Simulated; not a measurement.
# Li2ThN2 (P-3m1): the equilibrium volume, part 2 of 3

At what volume is Li2ThN2 (P-3m1) free of pressure?

DFT PBEsol, scalar-relativistic, plane waves, PAW. The steps go on from the part before.

## Step 4: Next volume: 13.521 Å³/atom, shape and atoms relaxed (PBEsol, 6×6×4 mesh)

input.yaml reads:

```yaml
crystal:
  lattice:
    - [3.7101099939, 0.0, 0.0]
    - [-1.8550549969, 3.2130495055, 0.0]
    - [0.0, 0.0, 5.6710424598]
  atoms:
    - { symbol: Li, position: [0.3333333333, 0.6666666667, 0.4016934094] }
    - { symbol: Li, position: [0.6666666667, 0.3333333333, 0.5983065906] }
    - { symbol: "N", position: [0.3333333333, 0.6666666667, 0.7821955004] }
    - { symbol: "N", position: [0.6666666667, 0.3333333333, 0.2178044996] }
    - { symbol: Th, position: [0.0, 0.0, 0.0] }
basis:
  ecutwfc: 420
  ecutrho_ratio: 4
kpoints:
  mp_grid: { grid: [6, 6, 4] }
hamiltonian:
  xc: pbesol
scf:
  occupations: { method: gaussian, width: 0.05 }
output:
  forces: true
  stress: true
  eigenvalues: true
relax:
  f_tol: 0.04
  max_steps: 40
  cell: { stress_tol: 0.4, fix: [volume] }
```

Run with:

```sh
> dft run input.yaml --threads 8 --pin off --max-ram 12288MiB --backend cpu --events-out ev --progress --plain --runs-dir out
```

Standard output:

```text
Warning: RAYON_NUM_THREADS=8 ignored (pool sized by the plan → 8); use --threads N
Engine: dft, aarch64-unknown-linux-gnu
Pseudopotentials: kind: paw
Pseudopotential: Li, paw, valence charge 3, recommended cutoff 420 eV (normal), Li.paw
Pseudopotential: N, paw, valence charge 5, recommended cutoff 420 eV (normal), N.paw
Pseudopotential: Th, paw, valence charge 12, recommended cutoff 420 eV (normal), Th.paw
Functional definition: PBEsol
  exchange = pbesol_x
  correlation = pbesol_c
Crystal: 5 atoms, lattice volume = 67.603 Å³
Basis set: ecut = 420 eV, 1327 PW (Γ), exchange–correlation on 50×50×80 points (8 copies of the dense FFT grid, shifted against one another)
Bands: 19, of which v1, the nominal top of the filled ones, is band 14 counted from 1 (13 counted from 0)
Symmetry: 12 space group operations
Space group: P-3m1 (ITA 164), of the structure as read, at distance tolerance 4.1e-5 Å
k-points: 24 of 144
Non-local potential: Li, projectors of the file, l = 0: 3, l = 1: 2, l = 2: 1
Non-local potential: N, projectors of the file, l = 0: 2, l = 1: 2, l = 2: 1
Non-local potential: Th, projectors of the file, l = 0: 3, l = 1: 2, l = 2: 2, l = 3: 3
PAW form: soft (Blöchl's): semilocal exchange-correlation on the pseudo side does not see the compensation charge
PAW frozen core: N, regenerated for the run's functional, and the local potential with it (the file was generated under x = pbe(κ = 0.804, μ = 0.2195149727645171), c = pbe(β = 0.06672455060314922))
PAW frozen core: Th, regenerated for the run's functional, and the local potential with it (the file was generated under x = pbe(κ = 0.804, μ = 0.2195149727645171), c = pbe(β = 0.06672455060314922))
PAW one-centre angular grid: Li, 110 points (default); XC on 64 Gauss nodes
PAW one-centre angular grid: N, 110 points (default); XC on 64 Gauss nodes
PAW one-centre angular grid: Th, 590 points (default); XC on 64 Gauss nodes
Initial density: superposition of atomic densities (neutral atoms: chi_scale 0, normalization atom), corrected by the library's trained network
Initial wavefunctions: pseudopotential atomic-orbital guess
Functional: x = pbesol(κ = 0.804, μ = 0.12345679012345678), c = pbesol(β = 0.046)
SCF iter   1: F=—  HF=-14224.611958 eV  |F-HF|=—  |Δ(HF+E_count)|=         —  Δρ=1.34e-2  dr2=1.47e-1  ethr=1.77e-3  ⟨swp⟩=5.7  Hψ=2256  notcnv=0
preconditioner: auto → Resta (q_TF=auto, 2.356 Å⁻¹)  ε∞=4.7  [insulator: Δε(μ)=2.049 eV  Ē_g=11.016 eV  σ=0.050 eV  W_gap=1.00  n_scr=22 (ndim 8)  ℏωp=21.2 eV  f_vac=0.000  D(μ)=0.00/eV (n_scr^D=0)  ε∞_Penn≈4.7]
SCF iter   2: F=—  HF=-14224.583488 eV  |F-HF|=—  |Δ(HF+E_count)|=   2.85e-2  Δρ=4.95e-3  dr2=1.58e-2  ethr=5.26e-4  ⟨swp⟩=2.0  Hψ=899  notcnv=0  defer=24
SCF iter   3: F=—  HF=-14224.580248 eV  |F-HF|=—  |Δ(HF+E_count)|=   3.24e-3  Δρ=1.26e-3  dr2=8.71e-4  ethr=5.65e-5  ⟨swp⟩=2.0  Hψ=697  notcnv=0  defer=24
SCF iter   4: F=—  HF=-14224.580121 eV  |F-HF|=—  |Δ(HF+E_count)|=   1.27e-4  Δρ=2.08e-4  dr2=3.85e-5  ethr=3.11e-6  ⟨swp⟩=2.1  Hψ=766  notcnv=0  defer=24
SCF iter   5: F=—  HF=-14224.580091 eV  |F-HF|=—  |Δ(HF+E_count)|=   3.01e-5  Δρ=3.76e-5  dr2=1.25e-6  ethr=1.38e-7  ⟨swp⟩=2.2  Hψ=638  notcnv=0  defer=19
SCF iter   6: F=—  HF=-14224.580091 eV  |F-HF|=—  |Δ(HF+E_count)|=   2.08e-7  Δρ=1.15e-5  dr2=1.28e-7  ethr=3.57e-10  ⟨swp⟩=9.4  Hψ=2247  notcnv=0
SCF iter   7: F=-14224.580091 eV  HF=-14224.580091 eV  |F-HF|=1.98e-10  |Δ(HF+E_count)|=   4.62e-8  Δρ=2.50e-6  dr2=6.38e-9  ethr=3.57e-10  ⟨swp⟩=4.9  Hψ=1634  notcnv=0
SCF 1 converged in 7 iterations: F = -14224.580091 eV  dr2 = 6.38e-9
relax step   1: F+E_penalty+E_count = -14224.58009133 eV  Δ(F+E_penalty+E_count) = +0.000e0 eV  max|allowed force component| = 3.545e-1 eV/Å  Δτ_max = 0.0000 Å  P = -4.899 GPa  Ω = 67.603 Å³  fix = [volume]  reactions: volume -4.899 GPa  (7 SCF iters, dr2 threshold 1.00e-7 eV, accepted)
[... 12 lines left out ...]
relax step   2: F+E_penalty+E_count = -14224.58205196 eV  Δ(F+E_penalty+E_count) = -1.961e-3 eV  max|allowed force component| = 2.651e-1 eV/Å  Δτ_max = 0.0471 Å  P = -6.648 GPa  Ω = 67.603 Å³  energy of the carried Pulay correction = +7.926e-17 eV  fix = [volume]  reactions: volume -6.648 GPa  (6 SCF iters, dr2 threshold 5.00e-7 eV, accepted)
[... 8 lines left out ...]
relax step   3: F+E_penalty+E_count = -14224.59136932 eV  Δ(F+E_penalty+E_count) = -9.317e-3 eV  max|allowed force component| = 8.568e-2 eV/Å  Δτ_max = 0.0227 Å  P = -5.936 GPa  Ω = 67.603 Å³  fix = [volume]  reactions: volume -5.936 GPa  (5 SCF iters, dr2 threshold 5.00e-7 eV, accepted)
[... 8 lines left out ...]
relax step   4: F+E_penalty+E_count = -14224.59290260 eV  Δ(F+E_penalty+E_count) = -1.533e-3 eV  max|allowed force component| = 4.764e-2 eV/Å  Δτ_max = 0.0098 Å  P = -6.038 GPa  Ω = 67.603 Å³  energy of the carried Pulay correction = +3.963e-17 eV  fix = [volume]  reactions: volume -6.038 GPa  (5 SCF iters, dr2 threshold 4.59e-7 eV, accepted)
[... 8 lines left out ...]
relax step   5: F+E_penalty+E_count = -14224.59351565 eV  Δ(F+E_penalty+E_count) = -6.131e-4 eV  max|allowed force component| = 6.222e-4 eV/Å  Δτ_max = 0.0115 Å  P = -6.137 GPa  Ω = 67.603 Å³  fix = [volume]  reactions: volume -6.137 GPa  (5 SCF iters, dr2 threshold 1.42e-7 eV, accepted)
[... 8 lines left out ...]
relax step   6: F+E_penalty+E_count = -14224.59349758 eV  Δ(F+E_penalty+E_count) = +1.807e-5 eV  max|allowed force component| = 7.411e-4 eV/Å  Δτ_max = 0.0000 Å  P = -6.137 GPa  Ω = 67.603 Å³  fix = [volume]  reactions: volume -6.137 GPa  stress off target by 3.43e-2 GPa on what of the cell is left free  SCF on the basis re-selected at this cell (its energy is not comparable with the rows above)  (4 SCF iters)
basis re-selected at this cell: Δ(F+E_penalty+E_count) = +1.807e-5 eV, ΔP = +0.000 GPa vs the last step (what re-selecting the basis moved, of the pressure what is left beyond the Pulay correction that the steps carried, after the strain that the cell walked since its last selection, with what the two solves' SCF thresholds leave and, on support functions, any second-order correction that the steps lacked; it is no measure of the basis error at this ecutwfc). This SCF's stress stands 3.43e-2 GPa from its target on what of the cell is left free (relax.cell.stress_tol is 4.00e-1 GPa) and its largest allowed force component is 7.41e-4 eV/Å (relax.f_tol is 4.00e-2 eV/Å): within both
SCF converged after 4 iterations
Free energy (F): -14224.593498 eV
Harris-Foulkes:  -14224.593498 eV  (|F-HF|=2.91e-11)
Internal energy: -14224.593498 eV  (E = F + TS)
E sigma→0 (E₀):  -14224.593498 eV
Fermi energy:    10.076853 eV
--- Per-component energies (eV) ---
  E_band       = -160.601890
  E_kinetic    = 528.003024
  E_local      = -1031.109373  (includes V_loc(G=0)·N_el)
  E_nonlocal   = 185.061484
  E_hartree    = 312.121574
  E_xc         = -527.668641
  E_vxc        = -359.051894  (∫ρ·V_xc dr)
  E_paw        = -12156.727131  (= ΣΔE_a)
  E_vpaw       = -107.748903  (= ΣTr[D̂ρ^β])
  E_aug_tail   = 0.000199  (compensation charges beyond the density's cutoff)
  E_ewald      = -1534.468160
  E_core_change = 0.193526  (= ΣΔE_core)
  E_smearing   = -0.000000  (= −TS)
  E_closure    = 0.000000  (closes the sum)
  Σ components = -14224.593498   (vs F -14224.593498, Δ=0.00e0)
--- Forces (eV/Å), atoms counted from 1 ---
  atom   1  Li     0.00000000    -0.00000000    -0.00074112
  atom   2  Li    -0.00000000     0.00000000     0.00074112
  atom   3  N     -0.00000000     0.00000000     0.00008122
  atom   4  N      0.00000000    -0.00000000    -0.00008122
  atom   5  Th     0.00000000     0.00000000     0.00000000
  max |Σ_I F_I| component: 8.33e-17 eV/Å
--- Stress (GPa, compression-positive) ---
       -6.119386      -0.000000       0.000000
       -0.000000      -6.119386      -0.000000
        0.000000      -0.000000      -6.170781
  P = ⅓ Tr σ = -6.1365 GPa (-61.365 kbar)
--- Band table (eV; the first three rows and the last of 24) ---
  k-point 0: bands = ["-35.2700", "-35.1581", "-28.5034", "-7.5879", "-5.9643", "-5.9643", "-3.3883", "-1.3053", "5.3699", "6.6028", "6.6028", "7.8051", "8.3220", "8.3220", "11.7879", "12.3096", "13.3720", "13.3720", "13.3909"]
  k-point 1: bands = ["-35.2699", "-35.1582", "-28.5035", "-7.5992", "-5.9638", "-5.9638", "-3.3448", "-1.3556", "5.6837", "6.6548", "6.6548", "7.4137", "8.2174", "8.2174", "11.9239", "12.5081", "13.2054", "13.2054", "13.4694"]
  k-point 2: bands = ["-35.2698", "-35.1583", "-28.5035", "-7.6103", "-5.9632", "-5.9632", "-3.2998", "-1.4073", "6.3376", "6.6837", "6.7136", "6.7136", "8.1080", "8.1080", "11.8976", "13.1035", "13.1035", "13.2705", "13.4887"]
  k-point 23: bands = ["-35.2124", "-35.2124", "-28.3755", "-7.6379", "-7.6379", "-6.6444", "-2.0329", "-2.0329", "7.0409", "7.1374", "7.1374", "7.6408", "7.6408", "8.0536", "12.0772", "12.3842", "12.3842", "12.4511", "13.5269"]
--- Relaxed structure (5 steps of the walk, 5 accepted, 1 SCFs on fresh bases) ---
  F+E_penalty+E_count = -14224.59349758 eV   max|allowed force component| = 7.411e-4 eV/Å   (the final SCF, on the basis selected at the relaxed cell)
  cell:  # Å, volume = 67.6032 Å³
    - [3.726284539593474, -2.8993415635025628e-11, -5.161372564183149e-19]
    - [-1.8631422697716282, 3.2270570730316464, 4.643561540663455e-30]
    - [-7.889351801111695e-19, -4.55491938593969e-19, 5.621917140678491]
  atoms:
    - { symbol: Li, position: [0.33333333333333326, 0.6666666666666665, 0.40410502081763866] }
    - { symbol: Li, position: [0.6666666666666665, 0.3333333333333333, 0.5958949791823612] }
    - { symbol: N, position: [0.33333333333333326, 0.6666666666666665, 0.7774817790761497] }
    - { symbol: N, position: [0.6666666666666665, 0.3333333333333333, 0.22251822092385024] }
    - { symbol: Th, position: [7.198426813644348e-35, 4.014789766328823e-35, 3.670697558567711e-19] }
```

It took 2.9 s on 8 threads of Arm Neoverse V1, shared host; peak memory 0.45 GiB.

How the relaxation went:

```
step  energy from step 1 (meV/atom)  largest force component (eV/Å)  pressure (GPa)  volume (Å³/atom)
   1                            0.0                           0.355           -4.90            13.521
   2                           -0.4                           0.265           -6.65            13.521
   3                           -2.3                           0.086           -5.94            13.521
   4                           -2.6                           0.048           -6.04            13.521
   5                           -2.7                           0.001           -6.14            13.521
   6                           -2.7                           0.001           -6.14            13.521
```

Step 1 is the start. Step 6 repeats the geometry before it on a plane-wave basis chosen anew for the final cell, which leaves the energy as it was. The run keeps the 12 symmetry operations that it found, so it can't reach a distortion that breaks them.

Read off: volume 13.521 Å³/atom, pressure -6.14 GPa, mesh gap 2.25 eV.

## Step 5: Stepping to 12.845 Å³/atom, shape and atoms relaxed (PBEsol, 6×6×4 mesh)

input.yaml reads:

```yaml
crystal:
  lattice:
    - [3.6631149711, 0.0, 0.0]
    - [-1.8315574855, 3.1723506219, 0.0]
    - [0.0, 0.0, 5.5266119979]
  atoms:
    - { symbol: Li, position: [0.3333333333, 0.6666666667, 0.4041050208] }
    - { symbol: Li, position: [0.6666666667, 0.3333333333, 0.5958949792] }
    - { symbol: "N", position: [0.3333333333, 0.6666666667, 0.7774817791] }
    - { symbol: "N", position: [0.6666666667, 0.3333333333, 0.2225182209] }
    - { symbol: Th, position: [0.0, 0.0, 0.0] }
basis:
  ecutwfc: 420
  ecutrho_ratio: 4
kpoints:
  mp_grid: { grid: [6, 6, 4] }
hamiltonian:
  xc: pbesol
scf:
  occupations: { method: gaussian, width: 0.05 }
output:
  forces: true
  stress: true
  eigenvalues: true
relax:
  f_tol: 0.04
  max_steps: 40
  cell: { stress_tol: 0.4, fix: [volume] }
```

Run with:

```sh
> dft run input.yaml --threads 8 --pin off --max-ram 12288MiB --backend cpu --events-out ev --progress --plain --runs-dir out
```

Standard output:

```text
Warning: RAYON_NUM_THREADS=8 ignored (pool sized by the plan → 8); use --threads N
[... 8 set-up lines as earlier in the session ...]
Crystal: 5 atoms, lattice volume = 64.223 Å³
Basis set: ecut = 420 eV, 1255 PW (Γ), exchange–correlation on 50×50×80 points (8 copies of the dense FFT grid, shifted against one another)
Bands: 19, of which v1, the nominal top of the filled ones, is band 14 counted from 1 (13 counted from 0)
[... 1 set-up line as earlier in the session ...]
Space group: P-3m1 (ITA 164), of the structure as read, at distance tolerance 4.0e-5 Å
k-points: 24 of 144
[... 12 set-up lines as earlier in the session ...]
SCF iter   1: F=—  HF=-14224.689015 eV  |F-HF|=—  |Δ(HF+E_count)|=         —  Δρ=1.32e-2  dr2=1.36e-1  ethr=1.77e-3  ⟨swp⟩=5.8  Hψ=2284  notcnv=0
preconditioner: auto → Resta (q_TF=auto, 2.376 Å⁻¹)  ε∞=4.8  [insulator: Δε(μ)=2.044 eV  Ē_g=11.151 eV  σ=0.050 eV  W_gap=1.00  n_scr=22 (ndim 8)  ℏωp=21.7 eV  f_vac=0.000  D(μ)=0.00/eV (n_scr^D=0)  ε∞_Penn≈4.8]
SCF iter   2: F=—  HF=-14224.661437 eV  |F-HF|=—  |Δ(HF+E_count)|=   2.76e-2  Δρ=4.54e-3  dr2=1.27e-2  ethr=4.87e-4  ⟨swp⟩=2.0  Hψ=896  notcnv=0  defer=24
SCF iter   3: F=—  HF=-14224.658862 eV  |F-HF|=—  |Δ(HF+E_count)|=   2.57e-3  Δρ=1.30e-3  dr2=1.07e-3  ethr=4.52e-5  ⟨swp⟩=2.0  Hψ=694  notcnv=0  defer=24
SCF iter   4: F=—  HF=-14224.658689 eV  |F-HF|=—  |Δ(HF+E_count)|=   1.73e-4  Δρ=2.32e-4  dr2=4.31e-5  ethr=3.82e-6  ⟨swp⟩=2.0  Hψ=767  notcnv=0  defer=24
SCF iter   5: F=—  HF=-14224.658686 eV  |F-HF|=—  |Δ(HF+E_count)|=   2.73e-6  Δρ=3.95e-5  dr2=1.27e-6  ethr=1.54e-7  ⟨swp⟩=2.0  Hψ=636  notcnv=0  defer=20
SCF iter   6: F=—  HF=-14224.658686 eV  |F-HF|=—  |Δ(HF+E_count)|=   2.54e-7  Δρ=1.19e-5  dr2=1.23e-7  ethr=3.57e-10  ⟨swp⟩=9.3  Hψ=2248  notcnv=0
SCF iter   7: F=-14224.658687 eV  HF=-14224.658687 eV  |F-HF|=8.04e-10  |Δ(HF+E_count)|=   5.03e-8  Δρ=2.43e-6  dr2=4.64e-9  ethr=3.57e-10  ⟨swp⟩=4.5  Hψ=1438  notcnv=0
SCF 1 converged in 7 iterations: F = -14224.658687 eV  dr2 = 4.64e-9
relax step   1: F+E_penalty+E_count = -14224.65868654 eV  Δ(F+E_penalty+E_count) = +0.000e0 eV  max|allowed force component| = 3.681e-1 eV/Å  Δτ_max = 0.0000 Å  P = +0.254 GPa  Ω = 64.223 Å³  fix = [volume]  reactions: volume +0.254 GPa  (7 SCF iters, dr2 threshold 1.00e-7 eV, accepted)
[... 12 lines left out ...]
relax step   2: F+E_penalty+E_count = -14224.66285175 eV  Δ(F+E_penalty+E_count) = -4.165e-3 eV  max|allowed force component| = 2.179e-1 eV/Å  Δτ_max = 0.0392 Å  P = -1.410 GPa  Ω = 64.223 Å³  fix = [volume]  reactions: volume -1.410 GPa  (6 SCF iters, dr2 threshold 5.00e-7 eV, accepted)
[... 8 lines left out ...]
relax step   3: F+E_penalty+E_count = -14224.66920125 eV  Δ(F+E_penalty+E_count) = -6.349e-3 eV  max|allowed force component| = 6.914e-2 eV/Å  Δτ_max = 0.0171 Å  P = -0.764 GPa  Ω = 64.223 Å³  energy of the carried Pulay correction = +3.972e-17 eV  fix = [volume]  reactions: volume -0.764 GPa  (5 SCF iters, dr2 threshold 5.00e-7 eV, accepted)
[... 8 lines left out ...]
relax step   4: F+E_penalty+E_count = -14224.67023191 eV  Δ(F+E_penalty+E_count) = -1.031e-3 eV  max|allowed force component| = 3.758e-3 eV/Å  Δτ_max = 0.0129 Å  P = -0.869 GPa  Ω = 64.223 Å³  energy of the carried Pulay correction = +3.972e-17 eV  fix = [volume]  reactions: volume -0.869 GPa  (5 SCF iters, dr2 threshold 2.99e-7 eV, accepted)
[... 8 lines left out ...]
relax step   5: F+E_penalty+E_count = -14224.67013804 eV  Δ(F+E_penalty+E_count) = +9.387e-5 eV  max|allowed force component| = 3.862e-3 eV/Å  Δτ_max = 0.0000 Å  P = -0.871 GPa  Ω = 64.223 Å³  fix = [volume]  reactions: volume -0.871 GPa  stress off target by 3.88e-2 GPa on what of the cell is left free  SCF on the basis re-selected at this cell (its energy is not comparable with the rows above)  (4 SCF iters)
basis re-selected at this cell: Δ(F+E_penalty+E_count) = +9.387e-5 eV, ΔP = -0.002 GPa vs the last step (what re-selecting the basis moved, of the pressure what is left beyond the Pulay correction that the steps carried, after the strain that the cell walked since its last selection, with what the two solves' SCF thresholds leave and, on support functions, any second-order correction that the steps lacked; it is no measure of the basis error at this ecutwfc). This SCF's stress stands 3.88e-2 GPa from its target on what of the cell is left free (relax.cell.stress_tol is 4.00e-1 GPa) and its largest allowed force component is 3.86e-3 eV/Å (relax.f_tol is 4.00e-2 eV/Å): within both
SCF converged after 4 iterations
Free energy (F): -14224.670138 eV
Harris-Foulkes:  -14224.670138 eV  (|F-HF|=4.49e-10)
Internal energy: -14224.670138 eV  (E = F + TS)
E sigma→0 (E₀):  -14224.670138 eV
Fermi energy:    10.727104 eV
--- Per-component energies (eV) ---
  E_band       = -142.962373
  E_kinetic    = 532.308118
  E_local      = -987.236819  (includes V_loc(G=0)·N_el)
  E_nonlocal   = 185.669641
  E_hartree    = 297.650389
  E_xc         = -529.093658
  E_vxc        = -360.929355  (∫ρ·V_xc dr)
  E_paw        = -12157.070780  (= ΣΔE_a)
  E_vpaw       = -108.074981  (= ΣTr[D̂ρ^β])
  E_aug_tail   = 0.000228  (compensation charges beyond the density's cutoff)
  E_ewald      = -1567.090783
  E_core_change = 0.193526  (= ΣΔE_core)
  E_smearing   = -0.000000  (= −TS)
  E_closure    = -0.000000  (closes the sum)
  Σ components = -14224.670138   (vs F -14224.670138, Δ=0.00e0)
--- Forces (eV/Å), atoms counted from 1 ---
  atom   1  Li    -0.00000000     0.00000000    -0.00386197
  atom   2  Li     0.00000000    -0.00000000     0.00386197
  atom   3  N      0.00000000     0.00000000     0.00183656
  atom   4  N     -0.00000000    -0.00000000    -0.00183656
  atom   5  Th     0.00000000    -0.00000000     0.00000000
  max |Σ_I F_I| component: 2.31e-17 eV/Å
--- Stress (GPa, compression-positive) ---
       -0.851235       0.000000      -0.000000
        0.000000      -0.851235       0.000000
       -0.000000       0.000000      -0.909467
  P = ⅓ Tr σ = -0.8706 GPa (-8.706 kbar)
--- Band table (eV; the first three rows and the last of 24) ---
  k-point 0: bands = ["-34.4865", "-34.3546", "-27.7501", "-7.0254", "-5.1871", "-5.1871", "-2.8737", "-0.5733", "5.8393", "7.0966", "7.0966", "8.3535", "8.8761", "8.8761", "12.6682", "12.9794", "14.1098", "14.1098", "14.1268"]
  k-point 1: bands = ["-34.4863", "-34.3547", "-27.7502", "-7.0395", "-5.1863", "-5.1863", "-2.8242", "-0.6313", "6.1723", "7.1583", "7.1583", "7.9636", "8.7531", "8.7531", "12.6457", "13.3363", "13.8984", "13.8984", "14.2392"]
  k-point 2: bands = ["-34.4861", "-34.3549", "-27.7503", "-7.0536", "-5.1856", "-5.1856", "-2.7730", "-0.6907", "6.8655", "7.2107", "7.2289", "7.2289", "8.6237", "8.6237", "12.5494", "13.7769", "13.7769", "14.2118", "14.2680"]
  k-point 23: bands = ["-34.4184", "-34.4184", "-27.5959", "-7.0874", "-7.0874", "-5.9407", "-1.4262", "-1.4262", "7.6204", "7.6980", "7.6980", "8.2327", "8.2327", "8.6274", "12.8072", "13.0414", "13.0414", "13.1606", "14.3119"]
--- Relaxed structure (4 steps of the walk, 4 accepted, 1 SCFs on fresh bases) ---
  F+E_penalty+E_count = -14224.67013804 eV   max|allowed force component| = 3.862e-3 eV/Å   (the final SCF, on the basis selected at the relaxed cell)
  cell:  # Å, volume = 64.2230 Å³
    - [3.6754309520404735, -2.89645650916638e-11, -4.697818120486637e-34]
    - [-1.8377154759951528, 3.1830165743371572, -4.770843150612442e-34]
    - [-7.087688536683576e-34, -1.2403454939196256e-33, 5.489635867102587]
  atoms:
    - { symbol: Li, position: [0.33333333333333337, 0.6666666666666667, 0.40439773110430755] }
    - { symbol: Li, position: [0.6666666666666666, 0.3333333333333333, 0.5956022688956925] }
    - { symbol: N, position: [0.33333333333333337, 0.6666666666666667, 0.7732474687645401] }
    - { symbol: N, position: [0.6666666666666666, 0.3333333333333333, 0.22675253123545988] }
    - { symbol: Th, position: [-1.543950143403618e-34, 1.5430425337226766e-35, -2.5110841530195596e-19] }
```

It took 2.4 s on 8 threads of Arm Neoverse V1, shared host; peak memory 0.44 GiB.

Step by step:

```
step  energy from step 1 (meV/atom)  largest force component (eV/Å)  pressure (GPa)  volume (Å³/atom)
   1                            0.0                           0.368            0.25            12.845
   2                           -0.8                           0.218           -1.41            12.845
   3                           -2.1                           0.069           -0.76            12.845
   4                           -2.3                           0.004           -0.87            12.845
   5                           -2.3                           0.004           -0.87            12.845
```

Step 1 is the start. Step 5 repeats the geometry before it on a plane-wave basis chosen anew for the final cell, which leaves the energy as it was.

Result: volume 12.845 Å³/atom, pressure -0.87 GPa, gap on the mesh 2.22 eV.

(Part 2 of 3 ends here.)
